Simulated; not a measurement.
**BN: which structure is lowest**

Which of 2 starting structures gives the lowest energy for BN? Each is relaxed alike.

Computed with an electronic-structure code (DFT PBE, scalar-relativistic, plane waves, PAW, unless a step's input says otherwise).

**1. The system as given**

The structure is hexagonal, space group P6_3/mmc (No. 194). The conventional cell has a = 2.512 Å, b = 2.512 Å, c = 7.707 Å, α = 90.00°, β = 90.00°, γ = 120.00°. B (site symmetry -6m2) is surrounded by 3 N at 1.45 Å. N (site symmetry -6m2) has 3 B at 1.45 Å as nearest neighbours.

Structure file:

```cif
data_structure
_symmetry_space_group_name_H-M 'P6_3/mmc'
_symmetry_Int_Tables_number 194
_cell_length_a 2.5124
_cell_length_b 2.5124
_cell_length_c 7.7073
_cell_angle_alpha 90.000
_cell_angle_beta 90.000
_cell_angle_gamma 120.000
_cell_volume 42.13
loop_
_atom_site_label
_atom_site_type_symbol
_atom_site_symmetry_multiplicity
_atom_site_Wyckoff_symbol
_atom_site_fract_x
_atom_site_fract_y
_atom_site_fract_z
_atom_site_occupancy
B1 B 2 c 0.33333 0.66667 0.25000 1
N1 N 2 d 0.33333 0.66667 0.75000 1
```

This is candidate A: structure listed in a database for this formula (P6_3/mmc, No. 194).

**2. Quick check of gap, pressure and forces (candidate A)**

Input file input.yaml:

```yaml
crystal:
  lattice:
    - [2.5124282281, 0.0, 0.0]
    - [-1.2562141141, 2.1758266707, 0.0]
    - [0.0, 0.0, 7.707265]
  atoms:
    - { symbol: B, position: [0.33333333, 0.66666667, 0.25] }
    - { symbol: B, position: [0.66666667, 0.33333333, 0.75] }
    - { symbol: "N", position: [0.33333333, 0.66666667, 0.75] }
    - { symbol: "N", position: [0.66666667, 0.33333333, 0.25] }
basis:
  ecutwfc: 420
kpoints:
  mp_grid: { grid: [12, 12, 4] }
hamiltonian:
  xc: pbe
scf:
  occupations: { method: gaussian, width: 0.1 }
  lower_state_search: "off"
output:
  forces: true
  stress: true
  eigenvalues: true
```

Command:

```sh
dft run input.yaml --threads 1 --pin off --max-ram 2560MiB --backend cpu --events-out ev --progress --plain --runs-dir out
```

Standard output, cut to the lines that bear on the results:

```text
[...]
SCF converged after 6 iterations
Free energy (F): -1084.857184 eV
[...]
E sigma→0 (E₀):  -1084.857184 eV
Fermi energy:    5.485882 eV
[...]
--- Forces (eV/Å), atoms counted from 1 ---
  atom   1  B      0.00000000    -0.00000000     0.00000000
  atom   2  B      0.00000000     0.00000000     0.00000000
  atom   3  N      0.00000000    -0.00000000     0.00000000
  atom   4  N      0.00000000     0.00000000     0.00000000
[...]
--- Stress (GPa, compression-positive) ---
       -0.095283      -0.000000       0.000000
       -0.000000      -0.095283       0.000000
        0.000000       0.000000       0.372753
  P = ⅓ Tr σ = 0.0607 GPa (0.607 kbar)
--- Band table (eV; the first three rows and the last of 57) ---
  k-point 0: bands = ["-14.4024", "-14.3169", "-2.4141", "-1.4447", "1.8959", "1.8959", "1.9036", "1.9036", "7.8435", "11.8220", "14.1607", "14.7668"]
[...]
```

Run time: 1.3 s. Hardware: 1 thread of Arm Neoverse V2, shared host; peak memory 0.29 GiB.

From the probe: pressure 0.1 GPa, largest force 0.00 eV/Å, gap on this mesh 4.49 eV.

**3. Full relaxation (candidate A)**

Edit input.yaml of step 2 so:

```diff
@@ -17,4 +17,3 @@
 scf:
-  occupations: { method: gaussian, width: 0.1 }
-  lower_state_search: "off"
+  occupations: { method: gaussian, width: 0.02 }
 output:
@@ -23 +22,6 @@
   eigenvalues: true
+relax:
+  adjacent_minimum: "off"
+  f_tol: 0.01
+  max_steps: 80
+  cell: { stress_tol: 0.05 }
```

Command:

```sh
dft run input.yaml --threads 1 --pin off --max-ram 2560MiB --backend cpu --events-out ev --progress --plain --runs-dir out
```

Standard output:

```text
Warning: RAYON_NUM_THREADS=1 ignored (pool sized by the plan → 1); use --threads N
Engine: dft, aarch64-unknown-linux-gnu
Pseudopotentials: kind: paw
Pseudopotential: B, paw, valence charge 3, recommended cutoff 420 eV (normal), B.paw
Pseudopotential: N, paw, valence charge 5, recommended cutoff 420 eV (normal), N.paw
Functional definition: PBE
  parameter kappa = 0.804
  parameter beta = 0.06672455060314922
  exchange = pbe_x(kappa = kappa, mu = beta*pi^2/3)
  correlation = pbe_c(beta = beta)
Crystal: 4 atoms, lattice volume = 42.133 Å³
Basis set: ecut = 420 eV, 811 PW (Γ), exchange–correlation on 36×36×108 points (8 copies of the dense FFT grid, shifted against one another)
Bands: 12, of which v1, the nominal top of the filled ones, is band 8 counted from 1 (7 counted from 0)
Symmetry: 24 space group operations
Space group: P63/mmc (ITA 194), of the structure as read, at distance tolerance 3.5e-5 Å
k-points: 57 of 576
Non-local potential: B, projectors of the file, l = 0: 2, l = 1: 2, l = 2: 1
Non-local potential: N, projectors of the file, l = 0: 2, l = 1: 2, l = 2: 1
PAW form: soft (Blöchl's): semilocal exchange-correlation on the pseudo side does not see the compensation charge
PAW one-centre angular grid: B, 110 points (default); XC on 64 Gauss nodes
PAW one-centre angular grid: N, 110 points (default); XC on 64 Gauss nodes
Initial density: superposition of atomic densities (neutral atoms: chi_scale 0, normalization atom), corrected by the library's trained network
Initial wavefunctions: pseudopotential atomic-orbital guess
Functional: x = pbe(κ = 0.804, μ = 0.2195149727645171), c = pbe(β = 0.06672455060314922)
SCF iter   1: F=—  HF=-1084.855326 eV  |F-HF|=—  |Δ(HF+E_count)|=         —  Δρ=3.03e-3  dr2=1.20e-3  ethr=1.77e-3  ⟨swp⟩=6.6  Hψ=4323  notcnv=0
preconditioner: auto → none  [insulator: Δε(μ)=4.461 eV  Ē_g=15.477 eV  σ=0.020 eV  W_gap=1.00  n_scr=4 (ndim 8)  ℏωp=22.9 eV  f_vac=0.160  D(μ)=0.00/eV (n_scr^D=0)  ε∞_Penn≈3.2]
SCF iter   2: F=—  HF=-1084.856673 eV  |F-HF|=—  |Δ(HF+E_count)|=   1.35e-3  Δρ=1.32e-3  dr2=2.00e-4  ethr=7.48e-6  ⟨swp⟩=2.5  Hψ=1750  notcnv=0
SCF iter   3: F=—  HF=-1084.857069 eV  |F-HF|=—  |Δ(HF+E_count)|=   3.96e-4  Δρ=6.36e-4  dr2=3.62e-5  ethr=1.25e-6  ⟨swp⟩=2.0  Hψ=1180  notcnv=0
SCF iter   4: F=—  HF=-1084.857182 eV  |F-HF|=—  |Δ(HF+E_count)|=   1.13e-4  Δρ=4.93e-5  dr2=3.73e-7  ethr=2.27e-7  ⟨swp⟩=2.0  Hψ=1302  notcnv=0
iter 5 did not close the SCF: its close was put off for the readings that it lacked (scf_convergence_deferred on its scf_iter line)
SCF iter   5: F=-1084.857184 eV  HF=-1084.857184 eV  |F-HF|=1.34e-8  |Δ(HF+E_count)|=   2.02e-6  Δρ=7.46e-6  dr2=2.09e-8  ethr=2.33e-9  ⟨swp⟩=2.0  Hψ=1088  notcnv=0
SCF iter   6: F=-1084.857184 eV  HF=-1084.857184 eV  |F-HF|=2.25e-10  |Δ(HF+E_count)|=   2.30e-8  Δρ=1.19e-6  dr2=4.59e-10  ethr=1.30e-10  ⟨swp⟩=2.1  Hψ=2451  notcnv=0
SCF 1 converged in 6 iterations: F = -1084.857184 eV  dr2 = 4.59e-10
relax step   1: F+E_penalty+E_count = -1084.85718380 eV  Δ(F+E_penalty+E_count) = +0.000e0 eV  max|allowed force component| = 2.244e-16 eV/Å  Δτ_max = 0.0000 Å  P = +0.061 GPa  Ω = 42.133 Å³  (6 SCF iters, dr2 threshold 1.00e-7 eV, accepted)
Crystal: 4 atoms, lattice volume = 42.468 Å³
Initial density: handed on by an earlier stage of this run
Initial wavefunctions: those handed on with the density
iter 1 solved again at ethr=4.86e-6 eV; its pass at ethr=3.10e-3 eV (dr2=7.78e-4 eV) is discarded
SCF iter   1: F=—  HF=-1084.856779 eV  |F-HF|=—  |Δ(HF+E_count)|=         —  Δρ=8.88e-4  dr2=5.55e-4  ethr=4.86e-6  ⟨swp⟩=2.0  Hψ=5201  notcnv=0
preconditioner: auto → none  [insulator: Δε(μ)=4.491 eV  Ē_g=15.465 eV  σ=0.020 eV  W_gap=1.00  n_scr=4 (ndim 8)  ℏωp=22.8 eV  f_vac=0.178  D(μ)=0.00/eV (n_scr^D=0)  ε∞_Penn≈3.2]
SCF iter   2: F=—  HF=-1084.856674 eV  |F-HF|=—  |Δ(HF+E_count)|=   1.05e-4  Δρ=4.96e-4  dr2=7.56e-5  ethr=3.47e-6  ⟨swp⟩=2.1  Hψ=1068  notcnv=0
SCF iter   3: F=—  HF=-1084.856648 eV  |F-HF|=—  |Δ(HF+E_count)|=   2.57e-5  Δρ=1.66e-4  dr2=1.22e-5  ethr=4.73e-7  ⟨swp⟩=2.5  Hψ=1194  notcnv=0
SCF iter   4: F=—  HF=-1084.856652 eV  |F-HF|=—  |Δ(HF+E_count)|=   3.65e-6  Δρ=4.37e-5  dr2=3.76e-7  ethr=7.63e-8  ⟨swp⟩=3.0  Hψ=1177  notcnv=0
SCF iter   5: F=-1084.856652 eV  HF=-1084.856652 eV  |F-HF|=8.80e-11  |Δ(HF+E_count)|=   4.41e-7  Δρ=3.04e-6  dr2=2.31e-9  ethr=2.17e-9  ⟨swp⟩=5.5  Hψ=3426  notcnv=0
SCF 2 converged in 5 iterations: F = -1084.856652 eV  dr2 = 2.31e-9
relax step   2: F+E_penalty+E_count = -1084.85665235 eV  Δ(F+E_penalty+E_count) = +5.315e-4 eV  max|allowed force component| = 5.505e-16 eV/Å  Δτ_max = 0.0000 Å  P = +0.038 GPa  Ω = 42.468 Å³  energy of the carried Pulay correction = -1.182e-3 eV  (5 SCF iters, dr2 threshold 3.47e-7 eV, accepted)
Crystal: 4 atoms, lattice volume = 43.039 Å³
Basis set: ecut = 420 eV, 837 PW (Γ), exchange–correlation on 36×36×108 points (8 copies of the dense FFT grid, shifted against one another)
iter 1 solved again at ethr=9.77e-6 eV; its pass at ethr=3.10e-3 eV (dr2=1.56e-3 eV) is discarded
SCF iter   1: F=—  HF=-1084.855388 eV  |F-HF|=—  |Δ(HF+E_count)|=         —  Δρ=1.50e-3  dr2=1.62e-3  ethr=9.77e-6  ⟨swp⟩=1.7  Hψ=5419  notcnv=0
preconditioner: auto → none  [insulator: Δε(μ)=4.505 eV  Ē_g=15.436 eV  σ=0.020 eV  W_gap=1.00  n_scr=4 (ndim 8)  ℏωp=22.6 eV  f_vac=0.190  D(μ)=0.00/eV (n_scr^D=0)  ε∞_Penn≈3.2]
SCF iter   2: F=—  HF=-1084.855073 eV  |F-HF|=—  |Δ(HF+E_count)|=   3.16e-4  Δρ=8.53e-4  dr2=2.26e-4  ethr=9.77e-6  ⟨swp⟩=2.1  Hψ=1226  notcnv=0
SCF iter   3: F=—  HF=-1084.855070 eV  |F-HF|=—  |Δ(HF+E_count)|=   2.45e-6  Δρ=2.83e-4  dr2=3.60e-5  ethr=1.41e-6  ⟨swp⟩=2.5  Hψ=1193  notcnv=0
SCF iter   4: F=—  HF=-1084.855070 eV  |F-HF|=—  |Δ(HF+E_count)|=   6.93e-7  Δρ=7.52e-5  dr2=1.15e-6  ethr=2.25e-7  ⟨swp⟩=2.7  Hψ=1160  notcnv=0
SCF iter   5: F=-1084.855071 eV  HF=-1084.855071 eV  |F-HF|=4.00e-9  |Δ(HF+E_count)|=   1.31e-6  Δρ=6.57e-6  dr2=1.26e-8  ethr=8.62e-10  ⟨swp⟩=6.8  Hψ=3614  notcnv=0
SCF 3 converged in 5 iterations: F = -1084.855071 eV  dr2 = 1.26e-8
relax step   3: F+E_penalty+E_count = -1084.85507090 eV  Δ(F+E_penalty+E_count) = +1.581e-3 eV  max|allowed force component| = 5.250e-16 eV/Å  Δτ_max = 0.0000 Å  P = -0.007 GPa  Ω = 43.039 Å³  energy of the carried Pulay correction = -3.177e-3 eV  (5 SCF iters, dr2 threshold 1.38e-7 eV, accepted)
[... from here on, the SCF cycles and remarks between the steps are left out ...]
relax step   4: F+E_penalty+E_count = -1084.85895507 eV  Δ(F+E_penalty+E_count) = -3.884e-3 eV  max|allowed force component| = 4.499e-16 eV/Å  Δτ_max = 0.0000 Å  P = +0.126 GPa  Ω = 43.039 Å³  stress off target by 2.47e-1 GPa  SCF on the basis re-selected at this cell (its energy is not comparable with the rows above)  (5 SCF iters)
relax step   5: F+E_penalty+E_count = -1084.85748563 eV  Δ(F+E_penalty+E_count) = +1.469e-3 eV  max|allowed force component| = 1.122e-16 eV/Å  Δτ_max = 0.0000 Å  P = +0.039 GPa  Ω = 43.618 Å³  energy of the carried Pulay correction = -1.985e-3 eV  (5 SCF iters, dr2 threshold 1.52e-7 eV, accepted)
relax step   6: F+E_penalty+E_count = -1084.85715647 eV  Δ(F+E_penalty+E_count) = +3.292e-4 eV  max|allowed force component| = 1.908e-16 eV/Å  Δτ_max = 0.0000 Å  P = +0.007 GPa  Ω = 43.718 Å³  energy of the carried Pulay correction = -2.325e-3 eV  (6 SCF iters, accepted)
relax step   7: F+E_penalty+E_count = -1084.85991338 eV  Δ(F+E_penalty+E_count) = -2.757e-3 eV  max|allowed force component| = 2.579e-16 eV/Å  Δτ_max = 0.0000 Å  P = +0.099 GPa  Ω = 43.718 Å³  stress off target by 1.76e-1 GPa  SCF on the basis re-selected at this cell (its energy is not comparable with the rows above)  (5 SCF iters)
relax step   8: F+E_penalty+E_count = -1084.85861621 eV  Δ(F+E_penalty+E_count) = +1.297e-3 eV  max|allowed force component| = 3.504e-16 eV/Å  Δτ_max = 0.0000 Å  P = +0.024 GPa  Ω = 44.188 Å³  energy of the carried Pulay correction = -1.632e-3 eV  (5 SCF iters, dr2 threshold 7.73e-8 eV, accepted)
relax step   9: F+E_penalty+E_count = -1084.85801414 eV  Δ(F+E_penalty+E_count) = +6.021e-4 eV  max|allowed force component| = 6.453e-16 eV/Å  Δτ_max = 0.0000 Å  P = -0.005 GPa  Ω = 44.365 Å³  energy of the carried Pulay correction = -2.265e-3 eV  (5 SCF iters, dr2 threshold 6.81e-9 eV, accepted)
relax step  10: F+E_penalty+E_count = -1084.86039556 eV  Δ(F+E_penalty+E_count) = -2.381e-3 eV  max|allowed force component| = 6.523e-16 eV/Å  Δτ_max = 0.0000 Å  P = +0.036 GPa  Ω = 44.365 Å³  stress off target by 1.20e-1 GPa  SCF on the basis re-selected at this cell (its energy is not comparable with the rows above)  (5 SCF iters)
relax step  11: F+E_penalty+E_count = -1084.85909366 eV  Δ(F+E_penalty+E_count) = +1.302e-3 eV  max|allowed force component| = 5.193e-16 eV/Å  Δτ_max = 0.0000 Å  P = +0.005 GPa  Ω = 44.795 Å³  energy of the carried Pulay correction = -1.498e-3 eV  (5 SCF iters, dr2 threshold 3.57e-8 eV, accepted)
relax step  12: F+E_penalty+E_count = -1084.85867833 eV  Δ(F+E_penalty+E_count) = +4.153e-4 eV  max|allowed force component| = 6.511e-16 eV/Å  Δτ_max = 0.0000 Å  P = -0.001 GPa  Ω = 44.912 Å³  energy of the carried Pulay correction = -1.923e-3 eV  (6 SCF iters, accepted)
relax step  13: F+E_penalty+E_count = -1084.86083602 eV  Δ(F+E_penalty+E_count) = -2.158e-3 eV  max|allowed force component| = 6.488e-16 eV/Å  Δτ_max = 0.0000 Å  P = +0.019 GPa  Ω = 44.912 Å³  stress off target by 8.30e-2 GPa  SCF on the basis re-selected at this cell (its energy is not comparable with the rows above)  (5 SCF iters)
relax step  14: F+E_penalty+E_count = -1084.85969775 eV  Δ(F+E_penalty+E_count) = +1.138e-3 eV  max|allowed force component| = 4.452e-16 eV/Å  Δτ_max = 0.0000 Å  P = +0.003 GPa  Ω = 45.277 Å³  energy of the carried Pulay correction = -1.245e-3 eV  (5 SCF iters, dr2 threshold 1.72e-8 eV, accepted)
relax step  15: F+E_penalty+E_count = -1084.86096076 eV  Δ(F+E_penalty+E_count) = -1.263e-3 eV  max|allowed force component| = 4.487e-16 eV/Å  Δτ_max = 0.0000 Å  P = +0.014 GPa  Ω = 45.277 Å³  stress off target by 6.23e-2 GPa  SCF on the basis re-selected at this cell (its energy is not comparable with the rows above)  (5 SCF iters)
relax step  16: F+E_penalty+E_count = -1084.85998072 eV  Δ(F+E_penalty+E_count) = +9.800e-4 eV  max|allowed force component| = 4.302e-16 eV/Å  Δτ_max = 0.0000 Å  P = +0.001 GPa  Ω = 45.586 Å³  energy of the carried Pulay correction = -1.044e-3 eV  (5 SCF iters, dr2 threshold 9.72e-9 eV, accepted)
iter 1 solved again at ethr=1.47e-8 eV; its pass at ethr=3.10e-3 eV (dr2=2.35e-6 eV) is discarded
SCF iter   1: F=—  HF=-1084.861063 eV  |F-HF|=—  |Δ(HF+E_count)|=         —  Δρ=5.21e-5  dr2=1.58e-7  ethr=1.47e-8  ⟨swp⟩=3.6  Hψ=6482  notcnv=0
preconditioner: auto → none  [insulator: Δε(μ)=4.400 eV  Ē_g=15.347 eV  σ=0.020 eV  W_gap=1.00  n_scr=6 (ndim 8)  ℏωp=22.0 eV  f_vac=0.230  D(μ)=0.00/eV (n_scr^D=0)  ε∞_Penn≈3.1]
SCF iter   2: F=—  HF=-1084.861091 eV  |F-HF|=—  |Δ(HF+E_count)|=   2.82e-5  Δρ=2.54e-5  dr2=3.86e-8  ethr=9.85e-10  ⟨swp⟩=2.0  Hψ=1140  notcnv=0
SCF iter   3: F=—  HF=-1084.861093 eV  |F-HF|=—  |Δ(HF+E_count)|=   1.55e-6  Δρ=9.52e-6  dr2=7.69e-9  ethr=2.41e-10  ⟨swp⟩=2.0  Hψ=1039  notcnv=0
SCF iter   4: F=—  HF=-1084.861093 eV  |F-HF|=—  |Δ(HF+E_count)|=   2.08e-7  Δρ=8.31e-7  dr2=7.41e-11  ethr=4.81e-11  ⟨swp⟩=2.0  Hψ=1140  notcnv=0
SCF iter   5: F=-1084.861093 eV  HF=-1084.861093 eV  |F-HF|=3.64e-12  |Δ(HF+E_count)|=  5.56e-10  Δρ=7.80e-8  dr2=7.30e-13  ethr=1.00e-12  ⟨swp⟩=4.1  Hψ=2354  notcnv=0
SCF 17 converged in 5 iterations: F = -1084.861093 eV  dr2 = 7.30e-13
relax step  17: F+E_penalty+E_count = -1084.86109287 eV  Δ(F+E_penalty+E_count) = -1.112e-3 eV  max|allowed force component| = 3.978e-16 eV/Å  Δτ_max = 0.0000 Å  P = +0.010 GPa  Ω = 45.586 Å³  stress off target by 4.52e-2 GPa  SCF on the basis re-selected at this cell (its energy is not comparable with the rows above)  (5 SCF iters)
basis re-selected at this cell: Δ(F+E_penalty+E_count) = -1.112e-3 eV, ΔP = +0.009 GPa vs the last step (what re-selecting the basis moved, of the pressure what is left beyond the Pulay correction that the steps carried, after the strain that the cell walked since its last selection, with what the two solves' SCF thresholds leave and, on support functions, any second-order correction that the steps lacked; it is no measure of the basis error at this ecutwfc). This SCF's stress stands 4.52e-2 GPa from its target on what of the cell is left free (relax.cell.stress_tol is 5.00e-2 GPa) and its largest allowed force component is 3.98e-16 eV/Å (relax.f_tol is 1.00e-2 eV/Å): within both
SCF converged after 5 iterations
Free energy (F): -1084.861093 eV
Harris-Foulkes:  -1084.861093 eV  (|F-HF|=3.64e-12)
Internal energy: -1084.861093 eV  (E = F + TS)
E sigma→0 (E₀):  -1084.861093 eV
Fermi energy:    4.759023 eV
--- Per-component energies (eV) ---
  E_band       = -72.809819
  E_kinetic    = 365.513867
  E_local      = -956.668794  (includes V_loc(G=0)·N_el)
  E_nonlocal   = 115.412742
  E_hartree    = 338.352428
  E_xc         = -184.008452
  E_vxc        = -228.225838  (∫ρ·V_xc dr)
  E_paw        = -413.512496  (= ΣΔE_a)
  E_vpaw       = -45.546849  (= ΣTr[D̂ρ^β])
  E_aug_tail   = 0.000194  (compensation charges beyond the density's cutoff)
  E_ewald      = -349.950583
  E_smearing   = -0.000000  (= −TS)
  E_closure    = 0.000000  (closes the sum)
  Σ components = -1084.861093   (vs F -1084.861093, Δ=0.00e0)
--- Forces (eV/Å), atoms counted from 1 ---
  atom   1  B     -0.00000000    -0.00000000     0.00000000
  atom   2  B      0.00000000     0.00000000     0.00000000
  atom   3  N     -0.00000000    -0.00000000     0.00000000
  atom   4  N      0.00000000     0.00000000     0.00000000
  max |Σ_I F_I| component: 1.85e-16 eV/Å
--- Stress (GPa, compression-positive) ---
       -0.007434      -0.000000       0.000000
        0.000000      -0.007434       0.000000
        0.000000       0.000000       0.045244
  P = ⅓ Tr σ = 0.0101 GPa (0.101 kbar)
--- Band table (eV; the first three rows and the last of 57) ---
  k-point 0: bands = ["-15.0689", "-15.0280", "-2.9310", "-2.3271", "1.2110", "1.2110", "1.2126", "1.2126", "6.9587", "10.3267", "12.6272", "14.0911"]
  k-point 1: bands = ["-15.0630", "-15.0341", "-2.8504", "-2.4247", "1.2109", "1.2109", "1.2122", "1.2122", "7.3059", "9.5064", "13.3073", "14.0935"]
  k-point 2: bands = ["-15.0486", "-15.0486", "-2.6457", "-2.6457", "1.2113", "1.2113", "1.2113", "1.2113", "8.2474", "8.2474", "14.0986", "14.0986"]
  k-point 56: bands = ["-11.4212", "-11.4212", "-5.2957", "-5.2957", "-4.5919", "-4.5919", "2.5593", "2.5593", "7.2176", "7.2176", "14.7150", "14.7150"]
--- Relaxed structure (11 steps of the walk, 11 accepted, 6 SCFs on fresh bases) ---
  F+E_penalty+E_count = -1084.86109287 eV   max|allowed force component| = 3.978e-16 eV/Å   (the final SCF, on the basis selected at the relaxed cell)
  cell:  # Å, volume = 45.5859 Å³
    - [2.5121728760301134, 2.8864551877997472e-11, 0.0]
    - [-1.2560864380400543, 2.1756055293258614, 0.0]
    - [0.0, 0.0, 8.340676325776501]
  atoms:
    - { symbol: B, position: [0.3333333333333333, 0.6666666666666666, 0.25] }
    - { symbol: B, position: [0.6666666666666667, 0.33333333333333326, 0.75] }
    - { symbol: N, position: [0.3333333333333333, 0.6666666666666666, 0.75] }
    - { symbol: N, position: [0.6666666666666667, 0.33333333333333326, 0.25] }
```

It took 25 s on 1 thread of Arm Neoverse V2, shared host; peak memory 0.32 GiB.

Relaxation path:

| step | energy from step 1 (eV/cell) | largest force component (eV/Å) | pressure (GPa) | volume (Å³) |
| --- | --- | --- | --- | --- |
| 1 | 0.0000 | 0.0000 | 0.06 | 42.13 |
| 2 | 0.0005 | 0.0000 | 0.04 | 42.47 |
| 3 | 0.0021 | 0.0000 | -0.01 | 43.04 |
| 4 | -0.0018 | 0.0000 | 0.13 | 43.04 |
| 5 | -0.0003 | 0.0000 | 0.04 | 43.62 |
| 6 | 0.0000 | 0.0000 | 0.01 | 43.72 |
| 7 | -0.0027 | 0.0000 | 0.10 | 43.72 |
| 8 | -0.0014 | 0.0000 | 0.02 | 44.19 |
| 9 | -0.0008 | 0.0000 | 0.00 | 44.36 |
| 10 | -0.0032 | 0.0000 | 0.04 | 44.36 |
| 11 | -0.0019 | 0.0000 | 0.01 | 44.79 |
| 12 | -0.0015 | 0.0000 | 0.00 | 44.91 |
| 13 | -0.0037 | 0.0000 | 0.02 | 44.91 |
| 14 | -0.0025 | 0.0000 | 0.00 | 45.28 |
| 15 | -0.0038 | 0.0000 | 0.01 | 45.28 |
| 16 | -0.0028 | 0.0000 | 0.00 | 45.59 |
| 17 | -0.0039 | 0.0000 | 0.01 | 45.59 |

Step 1 is the start. Steps 4, 7, 10, 13, 15, 17 each repeat the geometry before them on a plane-wave basis chosen anew, so the energy can jump there without any move. The walk judges its steps with a correction for the finite basis (Pulay term) that this column leaves out, so accepted steps can climb here and lower ones be refused.

|  | before | after | change |
| --- | --- | --- | --- |
| a (Å) | 2.512 | 2.512 | 0.0 % |
| b (Å) | 2.512 | 2.512 | 0.0 % |
| c (Å) | 7.707 | 8.341 | +8.2 % |
| volume (Å³/atom) | 10.53 | 11.40 | +8.2 % |
| shortest distance (Å) | 1.451 | 1.450 | 0.0 % |
| space group (0.01 Å) | P6_3/mmc | P6_3/mmc | same |

The end holds layers, chains or molecules that no bond joins, and this functional has no dispersion term, so the space between them comes out too large.

Forces and stress were held to the start's 24 operations: a distortion of lower symmetry was not tested.

(Continued in part 2 of 4.)
